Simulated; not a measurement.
# CsHgBr3: the cell at several levels of theory, part 2 of 2

Plane waves. The steps go on from the part before.

## 3. r2SCAN: cell and atoms

Start: the result of step 2.

input.yaml reads:

```yaml
crystal:
  lattice:
    - [5.6757854751, 0.0, 0.0]
    - [0.0, 5.6757854751, 0.0]
    - [0.0, 0.0, 5.6757854751]
  atoms:
    - { symbol: Cs, position: [0.0, 0.0, 0.0] }
    - { symbol: Hg, position: [0.5, 0.5, 0.5] }
    - { symbol: Br, position: [0.0, 0.5, 0.5] }
    - { symbol: Br, position: [0.5, 0.0, 0.5] }
    - { symbol: Br, position: [0.5, 0.5, 0.0] }
kpoints:
  mp_grid: { grid: [4, 4, 4] }
hamiltonian:
  xc: r2scan
scf:
  occupations: { method: fermi_dirac, width: 0.02 }
relax:
  f_tol: 0.005
  cell: {}
```

Launch:

```bash
> dft run input.yaml --threads 2 --pin off --max-ram 20275MiB --backend cpu --events-out ev --progress --plain --runs-dir out
```

Log:

```text
Engine: dft, x86_64-unknown-linux-gnu
Pseudopotentials: kind: paw
Pseudopotential: Cs, paw, valence charge 9, recommended cutoff 500 eV (meta_gga), Cs.paw
Pseudopotential: Hg, paw, valence charge 20, recommended cutoff 500 eV (meta_gga), Hg.paw
Pseudopotential: Br, paw, valence charge 7, recommended cutoff 500 eV (meta_gga), Br.paw
Functional definition: r2SCAN
  parameter k0 = 0.174
  parameter k1 = 0.065
  parameter a1 = 4.9479
  exchange = r2scan_x(k0 = k0, k1 = k1, a1 = a1)
  correlation = r2scan_c
Crystal: 5 atoms, lattice volume = 182.843 Å³
Basis set: ecut = 500 eV, 4697 PW (Γ), exchange–correlation on 180×180×180 points (64 copies of the dense FFT grid, shifted against one another)
Bands: 30, of which v1, the nominal top of the filled ones, is band 25 counted from 1 (24 counted from 0)
Symmetry: 48 space group operations
Space group: Pm-3m (ITA 221), of the structure as read, at distance tolerance 5.7e-5 Å
k-points: 10 of 64
Non-local potential: Cs, projectors of the file, l = 0: 3, l = 1: 2, l = 2: 2, l = 3: 2
Non-local potential: Hg, projectors of the file, l = 0: 3, l = 1: 2, l = 2: 2, l = 3: 1
Non-local potential: Br, projectors of the file, l = 0: 2, l = 1: 2, l = 2: 2
PAW form: soft (Blöchl's): semilocal exchange-correlation on the pseudo side does not see the compensation charge
PAW frozen core: Cs, regenerated for the run's functional (the file was generated under x = pbe(κ = 0.804, μ = 0.2195149727645171), c = pbe(β = 0.06672455060314922))
PAW frozen core: Hg, regenerated for the run's functional (the file was generated under x = pbe(κ = 0.804, μ = 0.2195149727645171), c = pbe(β = 0.06672455060314922))
PAW frozen core: Br, regenerated for the run's functional (the file was generated under x = pbe(κ = 0.804, μ = 0.2195149727645171), c = pbe(β = 0.06672455060314922))
PAW one-centre angular grid: Cs, 302 points (default); XC on 160 Gauss nodes
PAW one-centre angular grid: Hg, 590 points (default); XC on 160 Gauss nodes
PAW one-centre angular grid: Br, 302 points (default); XC on 160 Gauss nodes
Initial density: superposition of atomic densities (neutral atoms: chi_scale 0, normalization atom), corrected by the library's trained network
Initial wavefunctions: pseudopotential atomic-orbital guess
Functional: x = r2scan, c = r2scan; τ floored in thin density (d = 2e-4 eV/Å³)
SCF iter   1: F=—  HF=-27898.143517 eV  |F-HF|=—  |Δ(HF+E_count)|=         —  Δρ=4.98e-3  dr2=3.75e-2  dr2_τ=3.79e-2  ethr=1.77e-3  ⟨swp⟩=9.3  Hψ=1520  notcnv=0
preconditioner: auto → LDOS  [insulator: Δε(μ)=0.848 eV  Ē_g=11.352 eV  σ=0.020 eV  W_gap=0.89  n_scr=26 (ndim 8)  ℏωp=17.4 eV  f_vac=0.047  D(μ)=1.42/eV (n_scr^D=6)  ε∞_Penn≈3.3  β→1.0]
SCF iter   2: F=—  HF=-27898.163995 eV  |F-HF|=—  |Δ(HF+E_count)|=   2.05e-2  Δρ=2.35e-3  dr2=1.21e-2  dr2_τ=1.09e-3  ethr=7.51e-5  ⟨swp⟩=3.2  Hψ=699  notcnv=0  defer=9
SCF iter   3: F=—  HF=-27898.159081 eV  |F-HF|=—  |Δ(HF+E_count)|=   4.91e-3  Δρ=3.19e-4  dr2=1.77e-4  dr2_τ=1.55e-5  ethr=2.42e-5  ⟨swp⟩=3.0  Hψ=567  notcnv=0  defer=9
SCF iter   4: F=—  HF=-27898.159040 eV  |F-HF|=—  |Δ(HF+E_count)|=   4.04e-5  Δρ=4.39e-5  dr2=1.41e-6  dr2_τ=7.18e-7  ethr=3.54e-7  ⟨swp⟩=2.0  Hψ=532  notcnv=0  defer=9
SCF iter   5: F=—  HF=-27898.158993 eV  |F-HF|=—  |Δ(HF+E_count)|=   4.75e-5  Δρ=7.36e-6  dr2=6.15e-8  dr2_τ=6.85e-9  ethr=2.83e-9  ⟨swp⟩=2.0  Hψ=543  notcnv=0  defer=9
SCF iter   6: F=-27898.158993 eV  HF=-27898.158993 eV  |F-HF|=5.23e-9  |Δ(HF+E_count)|=   3.28e-8  Δρ=1.37e-6  dr2=6.32e-9  dr2_τ=3.77e-10  ethr=1.23e-10  ⟨swp⟩=3.0  Hψ=1278  notcnv=0
SCF 1 converged in 6 iterations: F = -27898.158993 eV  dr2 = 6.32e-9
relax step   1: F+E_penalty+E_count = -27898.15899278 eV  Δ(F+E_penalty+E_count) = +0.000e0 eV  max|allowed force component| = 5.974e-29 eV/Å  Δτ_max = 0.0000 Å  P = -1.023 GPa  Ω = 182.843 Å³  (6 SCF iters, dr2 threshold 1.00e-7 eV, accepted)
Crystal: 5 atoms, lattice volume = 178.057 Å³
Basis set: ecut = 500 eV, 4553 PW (Γ), exchange–correlation on 180×180×180 points (64 copies of the dense FFT grid, shifted against one another)
Initial density: handed on by an earlier stage of this run
Initial wavefunctions: those handed on with the density
iter 1 solved again at ethr=1.97e-6 eV; its pass at ethr=3.10e-3 eV (dr2=9.86e-4 eV) is discarded
SCF iter   1: F=—  HF=-27898.145000 eV  |F-HF|=—  |Δ(HF+E_count)|=         —  Δρ=6.67e-4  dr2=1.13e-3  dr2_τ=2.46e-2  ethr=1.97e-6  ⟨swp⟩=3.0  Hψ=1782  notcnv=0
automatic band count: iteration 1 solves 29 bands in place of 30: the levels show a gap, and the empty bands left out lie too high to hold charge; the band table lists the bands solved (type scf.n_extra_bands for more)
preconditioner: auto → LDOS  [insulator: Δε(μ)=0.781 eV  Ē_g=11.050 eV  σ=0.020 eV  W_gap=0.89  n_scr=26 (ndim 8)  ℏωp=17.6 eV  f_vac=0.046  D(μ)=1.42/eV (n_scr^D=6)  ε∞_Penn≈3.5  β→1.0]
SCF iter   2: F=—  HF=-27898.181138 eV  |F-HF|=—  |Δ(HF+E_count)|=   3.61e-2  Δρ=7.53e-4  dr2=9.92e-4  dr2_τ=3.10e-5  ethr=1.97e-6  ⟨swp⟩=3.1  Hψ=695  notcnv=0
SCF iter   3: F=—  HF=-27898.180876 eV  |F-HF|=—  |Δ(HF+E_count)|=   2.62e-4  Δρ=2.25e-4  dr2=6.62e-5  dr2_τ=6.85e-6  ethr=1.97e-6  ⟨swp⟩=2.5  Hψ=544  notcnv=0
SCF iter   4: F=—  HF=-27898.180831 eV  |F-HF|=—  |Δ(HF+E_count)|=   4.52e-5  Δρ=5.92e-5  dr2=6.34e-6  dr2_τ=4.67e-7  ethr=1.32e-7  ⟨swp⟩=2.0  Hψ=537  notcnv=0
SCF iter   5: F=-27898.180829 eV  HF=-27898.180830 eV  |F-HF|=1.69e-7  |Δ(HF+E_count)|=   1.66e-6  Δρ=1.22e-5  dr2=3.32e-7  dr2_τ=4.15e-8  ethr=1.00e-9  ⟨swp⟩=3.1  Hψ=1349  notcnv=0
SCF 2 converged in 5 iterations: F = -27898.180829 eV  dr2 = 3.32e-7
relax step   2: F+E_penalty+E_count = -27898.18082943 eV  Δ(F+E_penalty+E_count) = -2.184e-2 eV  max|allowed force component| = 4.709e-29 eV/Å  Δτ_max = 0.0000 Å  P = -0.376 GPa  Ω = 178.057 Å³  energy of the carried Pulay correction = +6.700e-4 eV  (5 SCF iters, dr2 threshold 5.00e-7 eV, accepted)
Crystal: 5 atoms, lattice volume = 175.393 Å³
Basis set: ecut = 500 eV, 4457 PW (Γ), exchange–correlation on 180×180×180 points (64 copies of the dense FFT grid, shifted against one another)
iter 1 solved again at ethr=6.26e-7 eV; its pass at ethr=3.10e-3 eV (dr2=3.13e-4 eV) is discarded
SCF iter   1: F=—  HF=-27898.172187 eV  |F-HF|=—  |Δ(HF+E_count)|=         —  Δρ=3.81e-4  dr2=3.52e-4  dr2_τ=8.02e-3  ethr=6.26e-7  ⟨swp⟩=3.0  Hψ=1770  notcnv=0
automatic band count: iteration 1 solves 29 bands in place of 30: the levels show a gap, and the empty bands left out lie too high to hold charge; the band table lists the bands solved (type scf.n_extra_bands for more)
preconditioner: auto → LDOS  [insulator: Δε(μ)=0.803 eV  Ē_g=11.099 eV  σ=0.020 eV  W_gap=0.89  n_scr=26 (ndim 8)  ℏωp=17.7 eV  f_vac=0.046  D(μ)=1.42/eV (n_scr^D=6)  ε∞_Penn≈3.6  β→1.0]
SCF iter   2: F=—  HF=-27898.184186 eV  |F-HF|=—  |Δ(HF+E_count)|=   1.20e-2  Δρ=4.34e-4  dr2=3.25e-4  dr2_τ=1.03e-5  ethr=6.26e-7  ⟨swp⟩=2.9  Hψ=690  notcnv=0
SCF iter   3: F=—  HF=-27898.184094 eV  |F-HF|=—  |Δ(HF+E_count)|=   9.13e-5  Δρ=1.29e-4  dr2=2.25e-5  dr2_τ=1.96e-6  ethr=6.26e-7  ⟨swp⟩=2.4  Hψ=560  notcnv=0
SCF iter   4: F=—  HF=-27898.184101 eV  |F-HF|=—  |Δ(HF+E_count)|=   6.75e-6  Δρ=3.70e-5  dr2=2.28e-6  dr2_τ=1.11e-7  ethr=4.50e-8  ⟨swp⟩=2.0  Hψ=538  notcnv=0
SCF iter   5: F=-27898.184100 eV  HF=-27898.184101 eV  |F-HF|=8.49e-8  |Δ(HF+E_count)|=   5.91e-7  Δρ=7.99e-6  dr2=1.41e-7  dr2_τ=1.63e-8  ethr=7.06e-10  ⟨swp⟩=3.1  Hψ=1358  notcnv=0
SCF 3 converged in 5 iterations: F = -27898.184100 eV  dr2 = 1.41e-7
relax step   3: F+E_penalty+E_count = -27898.18410043 eV  Δ(F+E_penalty+E_count) = -3.271e-3 eV  max|allowed force component| = 9.414e-29 eV/Å  Δτ_max = 0.0000 Å  P = +0.035 GPa  Ω = 175.393 Å³  energy of the carried Pulay correction = +1.051e-3 eV  (5 SCF iters, dr2 threshold 3.53e-7 eV, accepted)
Initial wavefunctions: pseudopotential atomic-orbital guess (no wavefunctions were taken with the density)
iter 1 solved again at ethr=4.56e-7 eV; its pass at ethr=3.10e-3 eV (dr2=2.28e-4 eV) is discarded
SCF iter   1: F=—  HF=-27898.183177 eV  |F-HF|=—  |Δ(HF+E_count)|=         —  Δρ=4.68e-5  dr2=6.03e-7  dr2_τ=4.53e-6  ethr=4.56e-7  ⟨swp⟩=3.3  Hψ=2384  notcnv=0
preconditioner: auto → LDOS  [insulator: Δε(μ)=0.830 eV  Ē_g=11.434 eV  σ=0.020 eV  W_gap=0.89  n_scr=26 (ndim 8)  ℏωp=17.7 eV  f_vac=0.046  D(μ)=1.42/eV (n_scr^D=6)  ε∞_Penn≈3.4  β→1.0]
SCF iter   2: F=—  HF=-27898.183122 eV  |F-HF|=—  |Δ(HF+E_count)|=   5.49e-5  Δρ=6.20e-6  dr2=4.84e-8  dr2_τ=3.79e-9  ethr=1.21e-9  ⟨swp⟩=2.5  Hψ=589  notcnv=0
SCF iter   3: F=—  HF=-27898.183122 eV  |F-HF|=—  |Δ(HF+E_count)|=   1.10e-8  Δρ=1.83e-6  dr2=6.34e-9  dr2_τ=1.35e-9  ethr=9.69e-11  ⟨swp⟩=2.1  Hψ=519  notcnv=0
SCF iter   4: F=—  HF=-27898.183122 eV  |F-HF|=—  |Δ(HF+E_count)|=   2.08e-9  Δρ=9.99e-7  dr2=1.45e-9  dr2_τ=9.47e-11  ethr=1.27e-11  ⟨swp⟩=2.6  Hψ=502  notcnv=0
SCF iter   5: F=—  HF=-27898.183122 eV  |F-HF|=—  |Δ(HF+E_count)|=  4.04e-10  Δρ=2.32e-7  dr2=1.28e-10  dr2_τ=7.95e-12  ethr=2.91e-12  ⟨swp⟩=2.6  Hψ=543  notcnv=0
SCF iter   6: F=-27898.183122 eV  HF=-27898.183122 eV  |F-HF|=3.64e-12  |Δ(HF+E_count)|=  5.09e-11  Δρ=2.78e-8  dr2=1.31e-12  dr2_τ=1.65e-13  ethr=1.00e-12  ⟨swp⟩=5.0  Hψ=1232  notcnv=0
SCF 4 converged in 6 iterations: F = -27898.183122 eV  dr2 = 1.31e-12
relax step   4: F+E_penalty+E_count = -27898.18312246 eV  Δ(F+E_penalty+E_count) = +9.780e-4 eV  max|allowed force component| = 4.738e-29 eV/Å  Δτ_max = 0.0000 Å  P = +0.032 GPa  Ω = 175.393 Å³  stress off target by 3.17e-2 GPa  SCF on the basis re-selected at this cell (its energy is not comparable with the rows above)  (6 SCF iters)
basis re-selected at this cell: Δ(F+E_penalty+E_count) = +9.780e-4 eV, ΔP = -0.003 GPa vs the last step (what re-selecting the basis moved, of the pressure what is left beyond the Pulay correction that the steps carried, after the strain that the cell walked since its last selection, with what the two solves' SCF thresholds leave and, on support functions, any second-order correction that the steps lacked; it is no measure of the basis error at this ecutwfc). This SCF's stress stands 3.17e-2 GPa from its target on what of the cell is left free (relax.cell.stress_tol is 5.00e-2 GPa) and its largest allowed force component is 4.74e-29 eV/Å (relax.f_tol is 5.00e-3 eV/Å): within both
SCF converged after 6 iterations
Free energy (F): -27898.183122 eV
Harris-Foulkes:  -27898.183122 eV  (|F-HF|=3.64e-12)
Internal energy: -27898.181033 eV  (E = F + TS)
E sigma→0 (E₀):  -27898.182078 eV
Entropy (-TS):   -0.002089 eV (-0.418 meV/atom)
Fermi energy:    3.751485 eV
--- Per-component energies (eV) ---
  E_band       = -694.455467
  E_kinetic    = 1145.952234
  E_local      = -5263.679543  (includes V_loc(G=0)·N_el)
  E_nonlocal   = 315.774890
  E_hartree    = 2172.387722
  E_xc         = -1121.708397
  E_vxc        = -768.743538  (∫ρ·V_xc dr)
  E_paw        = -21876.025572  (= ΣΔE_a)
  E_vpaw       = -512.125274  (= ΣTr[D̂ρ^β])
  E_aug_tail   = 0.000401  (compensation charges beyond the density's cutoff)
  E_vtau       = 43.589839  (kinetic-family band-sum trace: ∫τ·v_τ [+ j·A + Jᵃ·Aᵃ] dr)
  E_ewald      = -3270.309139
  E_core_change = -0.573630  (= ΣΔE_core)
  E_smearing   = -0.002089  (= −TS)
  E_closure    = 0.000000  (closes the sum)
  Σ components = -27898.183122   (vs F -27898.183122, Δ=0.00e0)
--- Forces (eV/Å), atoms counted from 1 ---
  atom   1  Cs    -0.00000000     0.00000000    -0.00000000
  atom   2  Hg     0.00000000     0.00000000    -0.00000000
  atom   3  Br     0.00000000    -0.00000000    -0.00000000
  atom   4  Br     0.00000000     0.00000000     0.00000000
  atom   5  Br    -0.00000000    -0.00000000     0.00000000
  max |Σ_I F_I| component: 5.76e-29 eV/Å
--- Stress (GPa, compression-positive) ---
        0.031665      -0.000000       0.000000
       -0.000000       0.031665      -0.000000
        0.000000      -0.000000       0.031665
  P = ⅓ Tr σ = 0.0317 GPa (0.317 kbar)
--- Relaxed structure (3 steps of the walk, 3 accepted, 1 SCFs on fresh bases) ---
  F+E_penalty+E_count = -27898.18312246 eV   max|allowed force component| = 4.738e-29 eV/Å   (the final SCF, on the basis selected at the relaxed cell)
  cell:  # Å, volume = 175.3926 Å³
    - [5.597624444856376, 6.740754805355326e-34, -5.135813185032629e-34]
    - [1.0592614694129797e-33, 5.597624444856376, 5.135813185032629e-34]
    - [-5.135813185032629e-34, 5.135813185032629e-34, 5.597624444856376]
  atoms:
    - { symbol: Cs, position: [1.7248967437910572e-35, -4.1973665627641776e-37, -2.1207746844717827e-37] }
    - { symbol: Hg, position: [0.5, 0.5, 0.5] }
    - { symbol: Br, position: [-5.372629201502656e-36, 0.5, 0.5] }
    - { symbol: Br, position: [0.5, 2.032409072701306e-36, 0.5] }
    - { symbol: Br, position: [0.5, 0.5, 1.4138497895106932e-37] }
```

It took 11 s on 2 threads of AMD EPYC 7R13 (Zen 3), shared host; peak memory 1.1 GiB.

The steps:

```
step  energy change (meV/atom)  largest force (eV/Å)  pressure (GPa)  volume (Å³/atom)
   1                       0.0                0.0000           -1.02            36.569
   2                      -4.4                0.0000           -0.38            35.612
   3                      -5.0                0.0000            0.04            35.079
   4                      -4.8                0.0000            0.03            35.079
```

Step 4 solves the same cell on a plane-wave basis chosen anew, so the energy can jump there without a move.

The table lists every geometry solved, with passes on a fresh basis, whose energies don't compare exactly with the rows above.

|  | before | after | change |
| --- | --- | --- | --- |
| a (Å) | 5.676 | 5.598 | -1.38 % |
| volume (Å³/atom) | 36.569 | 35.079 | -4.07 % |
| shortest distance (Å) | 2.838 | 2.799 | -1.38 % |
| space group | Pm-3m | Pm-3m | same |

## 4. The cells side by side

What follows sums up all 2 parts.

| level | a (Å) | volume (Å³/atom) | space group | SCF geometries |
| --- | --- | --- | --- | --- |
| PBE | 5.676 | 36.569 | Pm-3m | 5 |
| r2SCAN | 5.598 | 35.079 | Pm-3m | 4 |

**Reading.** From the start to the first minimum the volume moved by -4.8 %. r2SCAN gives the smallest cell and PBE the largest; they differ by 4.2 % in volume, a mean of 1.4 % in length.
